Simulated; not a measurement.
# F2H4SiSn: single points with varied inputs

How do the results and run time of F2H4SiSn respond when the settings are drawn wide?

Program: an electronic-structure code, Gaussian basis. Level of theory: the settings change from run to run. These are calculated values, not measurements.

### Step 1. The molecule

The geometry comes from an earlier relaxation with PBE0-D4 in a triple-zeta def2 set; it is a stationary point, not always the lowest conformer. Sn takes a core potential in def2 sets; no spin-orbit term is included.

SMILES `[F][SnH]([F])[SiH3]`, 8 atoms, charge 0, spin multiplicity 1.

Atoms are counted from 1 here; the program's logs count them from 0.

Bond lengths: F1–Sn2 1.919 Å, Sn2–F3 1.919 Å, Sn2–Si4 2.563 Å, Sn2–H5 1.703 Å, Si4–H6 1.483 Å, Si4–H7 1.481 Å, Si4–H8 1.483 Å. Angles: F1–Sn2–F3 102.5°, F1–Sn2–Si4 107.2°, F1–Sn2–H5 105.1°, F3–Sn2–Si4 107.1°, F3–Sn2–H5 105.1°, Si4–Sn2–H5 127.3°, Sn2–Si4–H6 108.2°, Sn2–Si4–H7 107.6°, Sn2–Si4–H8 108.1°, H6–Si4–H7 111.2°, H6–Si4–H8 110.4°, H7–Si4–H8 111.2°.

### Step 2. r2SCAN/x2c-TZVPPall

Set apart from the defaults: finite nuclei, D4 dispersion.

Input file in.yaml:

```yaml
crystal:
  periodic: [false, false, false]
  atoms:
    - {symbol: F, position_ang: [1.543125, -1.599172, 1.156654]}
    - {symbol: Sn, position_ang: [1.193834, -0.045221, 0.086245]}
    - {symbol: F, position_ang: [1.792276, -0.595239, -1.652175]}
    - {symbol: Si, position_ang: [-1.351164, 0.229098, -0.044589]}
    - {symbol: H, position_ang: [2.330836, 1.113217, 0.601281]}
    - {symbol: H, position_ang: [-1.854898, 0.539350, 1.315376]}
    - {symbol: H, position_ang: [-1.914048, -1.045854, -0.545443]}
    - {symbol: H, position_ang: [-1.647860, 1.346822, -0.973149]}
basis:
  gaussian: {orbitals: x2c-TZVPPall, nuclear_model: gaussian}
hamiltonian: {xc: {name: r2SCAN}, dispersion: d4}
output: {forces: true}
```

Launch:

```
> dft run in.yaml --threads 4 --pin off --events-out ev --progress --plain --max-ram 10444MiB
```

The log of the run, cut to the lines that bear on the results:

```text
Functional definition: r2SCAN
  name "r2SCAN"
  cite "Furness, Kaplan, Ning, Perdew & Sun, J. Phys. Chem. Lett. 11, 8208 (2020) doi:10.1021/acs.jpclett.0c02405"
  cite "Furness, Kaplan, Ning, Perdew & Sun, J. Phys. Chem. Lett. 11, 9248 (2020) doi:10.1021/acs.jpclett.0c03077"
  parent r2scan
[...]
1418 factors; their error is unknown
[...]
mean field -181471.21268965 eV, -6668.9440607386 hartree, gradient 4.0e-5 eV, S^2 0.000000; 0 other end points of the search recorded, 0 dependent functions left out
[...]
reference -181471.21270146 eV, -6668.9440611726 hartree; 43, 43 occupied and 177, 177 virtual orbitals, 1418 factors
Total energy: -181471.24912486 eV, -6668.9453997081 hartree
Relativity: scalar
Atom 0 at     1.543125    -1.599172     1.156654 Å, force     0.038012    -0.155627     0.086090 eV/Å
Atom 1 at     1.193834    -0.045221     0.086245 Å, force    -0.108087     0.184180     0.055490 eV/Å
Atom 2 at     1.792276    -0.595239    -1.652175 Å, force     0.060196    -0.068705    -0.156964 eV/Å
Atom 3 at    -1.351164     0.229098    -0.044589 Å, force    -0.048018     0.006420    -0.002717 eV/Å
Atom 4 at     2.330836     1.113217     0.601281 Å, force     0.060842     0.041288     0.020345 eV/Å
Atom 5 at    -1.854898     0.539350     1.315376 Å, force    -0.000662    -0.009401    -0.039527 eV/Å
Atom 6 at    -1.914048    -1.045854    -0.545443 Å, force     0.005014     0.033746     0.012525 eV/Å
Atom 7 at    -1.647860     1.346822    -0.973149 Å, force    -0.007297    -0.031902     0.024758 eV/Å
Dipole moment:    -0.540160     0.607511     0.169256 e Å
```

Wall time 3.6 s (4 threads of Intel Xeon Platinum 8175M at 2.50GHz, shared host).

Largest force 0.221 eV/Å, dipole 3.99 D.

### Step 3. revPBE/def2-SVP

in.yaml, as its differences from that of step 2:

```diff
@@ -12,4 +12,3 @@
 basis:
-  gaussian: {orbitals: x2c-TZVPPall, nuclear_model: gaussian}
-hamiltonian: {xc: {name: r2SCAN}, dispersion: d4}
-output: {forces: true}
+  gaussian: {orbitals: def2-SVP}
+hamiltonian: {xc: {name: revPBE}}
```

The command is unchanged.

The log of the run:

```text
Functional definition: revPBE
  name "revPBE"
  cite "Zhang & Yang, Phys. Rev. Lett. 80, 890 (1998) doi:10.1103/PhysRevLett.80.890"
  cite "Perdew, Burke & Ernzerhof, Phys. Rev. Lett. 77, 3865 (1996) doi:10.1103/PhysRevLett.77.3865"
  parameter kappa = 1.245
  parameter beta = 0.06672455060314922
  exchange = pbe_x(kappa = kappa, mu = beta*pi^2/3)
  correlation = pbe_c(beta = beta)
1015 factors; their error is unknown
mean field evaluation 1: about -19195.1342 eV, gradient 5.2e1 eV
mean field evaluation 2: about -19156.5856 eV, gradient 1.6e2 eV
mean field evaluation 4: about -19199.8624 eV, gradient 5.5e0 eV
mean field evaluation 8: about -19199.9486 eV, gradient 6.8e-2 eV
mean field -19199.89400145 eV, -705.5830903979 hartree, gradient 8.1e-5 eV, S^2 0.000000; 0 other end points of the search recorded, 0 dependent functions left out
reference -19199.89405308 eV, -705.5830922952 hartree; 29, 29 occupied and 63, 63 virtual orbitals, 1015 factors
Total energy: -19199.89405308 eV, -705.5830922952 hartree
```

Wall time 0.6 s (4 threads of Intel Xeon Platinum 8175M at 2.50GHz, shared host).

### Step 4. revPBE0/ANO-RCC-VTZP

Set apart from the defaults: finite nuclei, D4 dispersion.

in.yaml, as its differences from that of step 3:

```diff
@@ -12,3 +12,4 @@
 basis:
-  gaussian: {orbitals: def2-SVP}
-hamiltonian: {xc: {name: revPBE}}
+  gaussian: {orbitals: ANO-RCC-VTZP, nuclear_model: gaussian}
+hamiltonian: {xc: {name: revPBE0}, dispersion: d4}
+output: {forces: true}
```

The command is unchanged.

The log of the run, cut to the lines that bear on the results:

```text
Functional definition: revPBE0
  name "revPBE0"
  cite "Zhang & Yang, Phys. Rev. Lett. 80, 890 (1998) doi:10.1103/PhysRevLett.80.890"
  cite "Adamo & Barone, J. Chem. Phys. 110, 6158 (1999) doi:10.1063/1.478522"
  cite "Perdew, Burke & Ernzerhof, Phys. Rev. Lett. 77, 3865 (1996) doi:10.1103/PhysRevLett.77.3865"
[...]
1825 factors; their error is unknown
[...]
mean field -181461.17479812 eV, -6668.5751750289 hartree, gradient 2.3e-5 eV, S^2 0.000000; 0 other end points of the search recorded, 0 dependent functions left out
[...]
reference -181461.17488456 eV, -6668.5751782054 hartree; 43, 43 occupied and 175, 175 virtual orbitals, 1825 factors
Total energy: -181461.53512784 eV, -6668.5884169020 hartree
Relativity: scalar
Atom 0 at     1.543125    -1.599172     1.156654 Å, force     0.027265    -0.135385     0.086503 eV/Å
Atom 1 at     1.193834    -0.045221     0.086245 Å, force    -0.027314     0.136366     0.045592 eV/Å
Atom 2 at     1.792276    -0.595239    -1.652175 Å, force     0.048681    -0.052220    -0.146257 eV/Å
Atom 3 at    -1.351164     0.229098    -0.044589 Å, force    -0.080858     0.012522    -0.003489 eV/Å
Atom 4 at     2.330836     1.113217     0.601281 Å, force     0.036623     0.040973     0.018094 eV/Å
Atom 5 at    -1.854898     0.539350     1.315376 Å, force    -0.003180     0.002643     0.016755 eV/Å
Atom 6 at    -1.914048    -1.045854    -0.545443 Å, force     0.000343    -0.017604    -0.006000 eV/Å
Atom 7 at    -1.647860     1.346822    -0.973149 Å, force    -0.001559     0.012705    -0.011197 eV/Å
Dipole moment:    -0.567657     0.648708     0.181541 e Å
```

It took 11 s on 4 threads of Intel Xeon Platinum 8175M at 2.50GHz, shared host; peak memory 0.99 GiB.

Largest force 0.163 eV/Å, dipole 4.23 D.

### Step 5. r2SCAN0/def2-SVP

Options: a grid of angular degree 23.

in.yaml, as its differences from that of step 4:

```diff
@@ -12,4 +12,4 @@
 basis:
-  gaussian: {orbitals: ANO-RCC-VTZP, nuclear_model: gaussian}
-hamiltonian: {xc: {name: revPBE0}, dispersion: d4}
+  gaussian: {orbitals: def2-SVP, final_grid: {core_spheres: 8, valence_spheres: 7, degree: 23}}
+hamiltonian: {xc: {name: r2SCAN0}}
 output: {forces: true}
```

Same command.

The log of the run, cut to the lines that bear on the results:

```text
Functional definition: r2SCAN0
  name "r2SCAN0"
  cite "Bursch, Neugebauer, Ehlert & Grimme, J. Chem. Phys. 156, 134105 (2022) doi:10.1063/5.0086040"
  cite "Furness, Kaplan, Ning, Perdew & Sun, J. Phys. Chem. Lett. 11, 8208 (2020) doi:10.1021/acs.jpclett.0c02405"
  cite "Furness, Kaplan, Ning, Perdew & Sun, J. Phys. Chem. Lett. 11, 9248 (2020) doi:10.1021/acs.jpclett.0c03077"
  parent r2scan
[...]
965 factors; integrals over basis functions are off by at most 1.2e-3 eV
[...]
mean field -19199.75047825 eV, -705.5778160174 hartree, gradient 2.2e-5 eV, S^2 0.000000; 0 other end points of the search recorded, 0 dependent functions left out
[...]
reference -19199.75048776 eV, -705.5778163670 hartree; 29, 29 occupied and 63, 63 virtual orbitals, 965 factors
Total energy: -19199.75048776 eV, -705.5778163670 hartree
Atom 0 at     1.543125    -1.599172     1.156654 Å, force     0.057776    -0.224457     0.138186 eV/Å
Atom 1 at     1.193834    -0.045221     0.086245 Å, force    -0.152744     0.315794     0.097812 eV/Å
Atom 2 at     1.792276    -0.595239    -1.652175 Å, force     0.091411    -0.090263    -0.236137 eV/Å
Atom 3 at    -1.351164     0.229098    -0.044589 Å, force     0.078920     0.018836     0.013036 eV/Å
Atom 4 at     2.330836     1.113217     0.601281 Å, force    -0.024655    -0.013970    -0.006960 eV/Å
Atom 5 at    -1.854898     0.539350     1.315376 Å, force    -0.020746     0.002095     0.017771 eV/Å
Atom 6 at    -1.914048    -1.045854    -0.545443 Å, force    -0.011224    -0.021946    -0.008630 eV/Å
Atom 7 at    -1.647860     1.346822    -0.973149 Å, force    -0.018738     0.013911    -0.015077 eV/Å
Dipole moment:    -0.533297     0.645074     0.183360 e Å
```

It took 1.4 s on 4 threads of Intel Xeon Platinum 8175M at 2.50GHz, shared host.

Largest force 0.364 eV/Å, dipole 4.12 D.

### Step 6. r2SCANh/def2-SVP

Set apart from the defaults: atoms shaken by 0.08 Å, D3(BJ) with three-body dispersion, high accuracy.

Input file in.yaml:

```yaml
crystal:
  periodic: [false, false, false]
  atoms:
    - {symbol: F, position_ang: [1.500191, -1.604072, 1.178668]}
    - {symbol: Sn, position_ang: [1.282069, -0.056753, -0.045975]}
    - {symbol: F, position_ang: [1.794611, -0.629330, -1.436713]}
    - {symbol: Si, position_ang: [-1.347767, 0.138427, -0.202951]}
    - {symbol: H, position_ang: [2.396278, 1.124263, 0.722741]}
    - {symbol: H, position_ang: [-1.823440, 0.467161, 1.352316]}
    - {symbol: H, position_ang: [-1.946837, -1.144933, -0.423233]}
    - {symbol: H, position_ang: [-1.823187, 1.411745, -0.978619]}
basis:
  gaussian: {orbitals: def2-SVP}
hamiltonian: {xc: {name: r2SCANh}, dispersion: d3bjatm}
accuracy: high
output: {forces: true}
```

The command is unchanged.

The log of the run, cut to the lines that bear on the results:

```text
Functional definition: r2SCANh
  name "r2SCANh"
  cite "Bursch, Neugebauer, Ehlert & Grimme, J. Chem. Phys. 156, 134105 (2022) doi:10.1063/5.0086040"
  cite "Furness, Kaplan, Ning, Perdew & Sun, J. Phys. Chem. Lett. 11, 8208 (2020) doi:10.1021/acs.jpclett.0c02405"
  cite "Furness, Kaplan, Ning, Perdew & Sun, J. Phys. Chem. Lett. 11, 9248 (2020) doi:10.1021/acs.jpclett.0c03077"
  parent r2scan
[...]
2057 factors; integrals over basis functions are off by at most 6.3e-9 eV
[...]
mean field -19197.44659131 eV, -705.4931497339 hartree, gradient 3.7e-8 eV, S^2 0.000000; 0 other end points of the search recorded, 0 dependent functions left out
[...]
reference -19197.44659221 eV, -705.4931497672 hartree; 29, 29 occupied and 63, 63 virtual orbitals, 2057 factors
Total energy: -19197.49228008 eV, -705.4948287655 hartree
Atom 0 at     1.500191    -1.604072     1.178668 Å, force    -0.070010     0.590104    -0.617985 eV/Å
Atom 1 at     1.282069    -0.056753    -0.045975 Å, force    -7.008175     7.417413    19.587270 eV/Å
Atom 2 at     1.794611    -0.629330    -1.436713 Å, force     7.180189    -7.606572   -18.554447 eV/Å
Atom 3 at    -1.347767     0.138427    -0.202951 Å, force    -0.021078     2.579957     2.515017 eV/Å
Atom 4 at     2.396278     1.124263     0.722741 Å, force    -0.614617    -0.540161    -0.617390 eV/Å
Atom 5 at    -1.823440     0.467161     1.352316 Å, force     0.688008    -0.341092    -1.869678 eV/Å
Atom 6 at    -1.946837    -1.144933    -0.423233 Å, force    -0.442460    -0.887022    -0.687536 eV/Å
Atom 7 at    -1.823187     1.411745    -0.978619 Å, force     0.288143    -1.212625     0.244750 eV/Å
Dipole moment:    -0.233908     0.542344    -0.320640 e Å
```

It took 6 s on 4 threads of Intel Xeon Platinum 8175M at 2.50GHz, shared host.

Largest force 22.086 eV/Å, dipole 3.23 D.

### Step 7. BLYP/x2c-TZVPPall

Set apart from the defaults: charge +1, multiplicity 2, atoms shaken by 0.15 Å, a point charge of 2.00 e beside it, D4 dispersion.

Input file in.yaml:

```yaml
crystal:
  periodic: [false, false, false]
  atoms:
    - {symbol: F, position_ang: [1.823433, -1.710707, 0.867510]}
    - {symbol: Sn, position_ang: [1.112994, 0.002805, 0.256438]}
    - {symbol: F, position_ang: [1.709922, -0.489428, -1.599945]}
    - {symbol: Si, position_ang: [-1.160406, 0.467966, -0.239428]}
    - {symbol: H, position_ang: [2.345139, 1.191169, 0.574191]}
    - {symbol: H, position_ang: [-1.680036, 0.487394, 1.368094]}
    - {symbol: H, position_ang: [-1.899292, -0.879486, -0.501148]}
    - {symbol: H, position_ang: [-1.587530, 1.281638, -1.035869]}
basis:
  gaussian: {orbitals: x2c-TZVPPall, point_charges: [{charge: 2.00, position_ang: [6.191, -0.724, 0.396]}]}
total_charge: 1
magnetization: {spin_polarized: true, initial_magnetization: 1}
hamiltonian: {xc: {name: BLYP}, dispersion: d4}
output: {forces: true}
```

Launched as before.

The log of the run, cut to the lines that bear on the results:

```text
Functional definition: BLYP
  name "BLYP"
  cite "Becke, Phys. Rev. A 38, 3098 (1988) doi:10.1103/PhysRevA.38.3098"
  cite "Lee, Yang & Parr, Phys. Rev. B 37, 785 (1988) doi:10.1103/PhysRevB.37.785"
[...]
1418 factors; their error is unknown
[...]
mean field -181465.80119089 eV, -6668.7451918274 hartree, gradient 1.9e-5 eV, S^2 0.756414; 6 other end points of the search recorded, 0 dependent functions left out
[...]
reference -181465.80154519 eV, -6668.7452048475 hartree; 43, 42 occupied and 177, 178 virtual orbitals, 1418 factors
Total energy: -181466.09562235 eV, -6668.7560119840 hartree
Relativity: scalar
Atom 0 at     1.823433    -1.710707     0.867510 Å, force    -0.140920     0.540928     0.335916 eV/Å
Atom 1 at     1.112994     0.002805     0.256438 Å, force     3.482253    -0.859064    -0.242864 eV/Å
Atom 2 at     1.709922    -0.489428    -1.599945 Å, force    -0.431913     0.407599     0.449508 eV/Å
Atom 3 at    -1.160406     0.467966    -0.239428 Å, force    -2.245602    -7.077420     5.436452 eV/Å
Atom 4 at     2.345139     1.191169     0.574191 Å, force    -0.080413    -0.031067     0.270265 eV/Å
Atom 5 at    -1.680036     0.487394     1.368094 Å, force     0.634059     0.196490    -0.708936 eV/Å
Atom 6 at    -1.899292    -0.879486    -0.501148 Å, force     0.672517     0.694818     0.085879 eV/Å
Atom 7 at    -1.587530     1.281638    -1.035869 Å, force    -2.354511     6.360420    -5.589031 eV/Å
Dipole moment:    -2.042164     1.078568     0.330952 e Å
```

Wall time 8.5 s (4 threads of Intel Xeon Platinum 8175M at 2.50GHz, shared host); peak memory 0.46 GiB.

Largest force 9.203 eV/Å, ⟨S²⟩ 0.756.

### Step 8. wB97/def2-mTZVP

Set apart from the defaults: charge +1, multiplicity 2, atoms shaken by 0.03 Å.

Input file in.yaml:

```yaml
crystal:
  periodic: [false, false, false]
  atoms:
    - {symbol: F, position_ang: [1.590866, -1.582118, 1.150849]}
    - {symbol: Sn, position_ang: [1.226965, -0.071465, 0.138955]}
    - {symbol: F, position_ang: [1.825131, -0.648619, -1.642498]}
    - {symbol: Si, position_ang: [-1.308872, 0.226903, -0.025003]}
    - {symbol: H, position_ang: [2.364170, 1.133078, 0.614987]}
    - {symbol: H, position_ang: [-1.829102, 0.556982, 1.294650]}
    - {symbol: H, position_ang: [-1.899094, -1.006406, -0.579008]}
    - {symbol: H, position_ang: [-1.633978, 1.341455, -0.944801]}
basis:
  gaussian: {orbitals: def2-mTZVP}
total_charge: 1
magnetization: {spin_polarized: true, initial_magnetization: 1}
hamiltonian: {xc: {name: wB97}}
output: {forces: true}
```

The command is unchanged.

The log of the run, cut to the lines that bear on the results:

```text
Functional definition: wB97
  name "wB97"
  cite "Chai & Head-Gordon, J. Chem. Phys. 128, 084106 (2008) doi:10.1063/1.2834918"
  cite "Becke, J. Chem. Phys. 107, 8554 (1997) doi:10.1063/1.475007"
[...]
  # The coefficients of nought are those of the uniform gas.
[...]
      + integral(e_c_pw_opposite_spin*poly(b97_u_opposite, 1, cos1, cos2, cos3, cos4))
1053 factors; their error is unknown
386 factors; integrals over basis functions are off by at most 1.1e-5 eV
[...]
mean field -19200.70150828 eV, -705.6127657265 hartree, gradient 6.7e-5 eV, S^2 0.763612; 0 other end points of the search recorded, 0 dependent functions left out
[...]
reference -19200.70149686 eV, -705.6127653067 hartree; 29, 28 occupied and 79, 80 virtual orbitals, 1053 factors
Total energy: -19200.70149686 eV, -705.6127653067 hartree
Atom 0 at     1.590866    -1.582118     1.150849 Å, force    -0.183845    -1.025695     0.765274 eV/Å
Atom 1 at     1.226965    -0.071465     0.138955 Å, force     3.046080     0.054473    -1.907619 eV/Å
Atom 2 at     1.825131    -0.648619    -1.642498 Å, force    -0.861359     0.499944     1.213073 eV/Å
Atom 3 at    -1.308872     0.226903    -0.025003 Å, force    -3.568929     0.583065    -0.820650 eV/Å
Atom 4 at     2.364170     1.133078     0.614987 Å, force    -0.498863     0.260030     0.044870 eV/Å
Atom 5 at    -1.829102     0.556982     1.294650 Å, force     0.559026    -0.053846     0.663304 eV/Å
Atom 6 at    -1.899094    -1.006406    -0.579008 Å, force     0.713441    -0.372230     0.077925 eV/Å
Atom 7 at    -1.633978     1.341455    -0.944801 Å, force     0.794449     0.054259    -0.036179 eV/Å
Dipole moment:    -1.074717     0.917442     0.323735 e Å
```

Wall time 6 s (4 threads of Intel Xeon Platinum 8175M at 2.50GHz, shared host).

Largest force 3.708 eV/Å, ⟨S²⟩ 0.764.

### Step 9. wB97X-V/def2-mTZVPP

Set apart from the defaults: atoms shaken by 0.15 Å, a point charge of 0.50 e beside it, the search for lower states set to full.

Input file in.yaml:

```yaml
crystal:
  periodic: [false, false, false]
  atoms:
    - {symbol: F, position_ang: [1.681655, -1.613326, 1.184322]}
    - {symbol: Sn, position_ang: [1.078193, 0.176151, -0.154544]}
    - {symbol: F, position_ang: [1.721720, -0.640419, -1.693534]}
    - {symbol: Si, position_ang: [-1.519031, 0.434599, -0.035239]}
    - {symbol: H, position_ang: [2.311706, 0.879995, 0.676107]}
    - {symbol: H, position_ang: [-1.843900, 0.509531, 1.395604]}
    - {symbol: H, position_ang: [-1.771227, -1.009912, -0.445638]}
    - {symbol: H, position_ang: [-1.711002, 1.364753, -1.029725]}
basis:
  gaussian: {orbitals: def2-mTZVPP, point_charges: [{charge: 0.50, position_ang: [5.563, 0.633, -0.440]}]}
hamiltonian: {xc: {name: wB97X-V}}
scf: {lower_state_search: full}
output: {forces: true}
```

The command is unchanged.

The log of the run, cut to the lines that bear on the results:

```text
Functional definition: wB97X-V
  name "wB97X-V"
  cite "Mardirossian & Head-Gordon, Phys. Chem. Chem. Phys. 16, 9904 (2014) doi:10.1039/C3CP54374A"
  cite "Becke, J. Chem. Phys. 107, 8554 (1997) doi:10.1063/1.475007"
  cite "Vydrov & Van Voorhis, J. Chem. Phys. 133, 244103 (2010) doi:10.1063/1.3521275"
[...]
      + integral(e_c_pw_opposite_spin*poly(b97_u_opposite, cos0, cos1)) + vv10(b, c)
1171 factors; their error is unknown
354 factors; integrals over basis functions are off by at most 6.9e-6 eV
[...]
mean field -19206.97065290 eV, -705.8431525417 hartree, gradient 2.3e-5 eV, S^2 0.000000; 0 other end points of the search recorded, 0 dependent functions left out
[...]
reference -19206.97065024 eV, -705.8431524440 hartree; 29, 29 occupied and 102, 102 virtual orbitals, 1171 factors
Total energy: -19206.97065024 eV, -705.8431524440 hartree
Atom 0 at     1.681655    -1.613326     1.184322 Å, force    -1.105359     2.375478    -1.800620 eV/Å
Atom 1 at     1.078193     0.176151    -0.154544 Å, force    -0.564820    -2.624780     4.031912 eV/Å
Atom 2 at     1.721720    -0.640419    -1.693534 Å, force     0.702314    -0.464228    -1.872613 eV/Å
Atom 3 at    -1.519031     0.434599    -0.035239 Å, force     1.519094    -3.336737     1.096267 eV/Å
Atom 4 at     2.311706     0.879995     0.676107 Å, force     0.721563     0.899534    -0.055393 eV/Å
Atom 5 at    -1.843900     0.509531     1.395604 Å, force    -0.159432     0.608688    -0.005268 eV/Å
Atom 6 at    -1.771227    -1.009912    -0.445638 Å, force    -0.178859     0.832884    -0.031735 eV/Å
Atom 7 at    -1.711002     1.364753    -1.029725 Å, force    -0.910197     1.794469    -1.380324 eV/Å
Dipole moment:    -1.274080     1.211181    -0.243145 e Å
```

It took 4.8 s on 4 threads of Intel Xeon Platinum 8175M at 2.50GHz, shared host; peak memory 0.46 GiB.

Largest force 4.844 eV/Å, dipole 8.52 D.

### Step 10. All runs side by side

```
               level  charge  multiplicity              geometry  functions  energy (eV)   time
 r2SCAN/x2c-TZVPPall       0             1               relaxed        220  -181471.249  3.6 s
     revPBE/def2-SVP       0             1               relaxed         92   -19199.894  0.6 s
revPBE0/ANO-RCC-VTZP       0             1               relaxed        218  -181461.535   11 s
    r2SCAN0/def2-SVP       0             1               relaxed         92   -19199.750  1.4 s
    r2SCANh/def2-SVP       0             1                shaken         92   -19197.492    6 s
   BLYP/x2c-TZVPPall       1             2  shaken, point charge        220  -181466.096  8.5 s
     wB97/def2-mTZVP       1             2                shaken        108   -19200.701    6 s
 wB97X-V/def2-mTZVPP       0             1  shaken, point charge        131   -19206.971  4.8 s
```

### Step 11. Summary of results

| quantity | value |
| --- | --- |
| runs | 8 |
| quickest | revPBE/def2-SVP, 0.6 s |
| slowest | revPBE0/ANO-RCC-VTZP, 11 s |
| spread of total energies, same state and geometry | 162271.5 eV |
| dipole, same state and geometry | 3.99 to 4.23 D |

**Reading.** revPBE0/ANO-RCC-VTZP took 18 times as long as revPBE/def2-SVP. The jobs differ in tasks and options as well as level. Total energies at one charge and spin differ by 162271 eV between levels, so only differences within one level mean anything. Some of these runs are scalar-relativistic and others not, which shifts the totals of all-electron atoms past neon by several eV an atom and more; core potentials, where a basis has them, take the core out of the total altogether. At the PBE0-D4/def2-TZVP geometry and in the same state, the sound runs without point charges leave forces up to 0.36 eV/Å (r2SCAN0/def2-SVP), against 22.1 eV/Å where the atoms were moved. At that geometry and state the dipole changes by 6 % between the lowest and highest value.
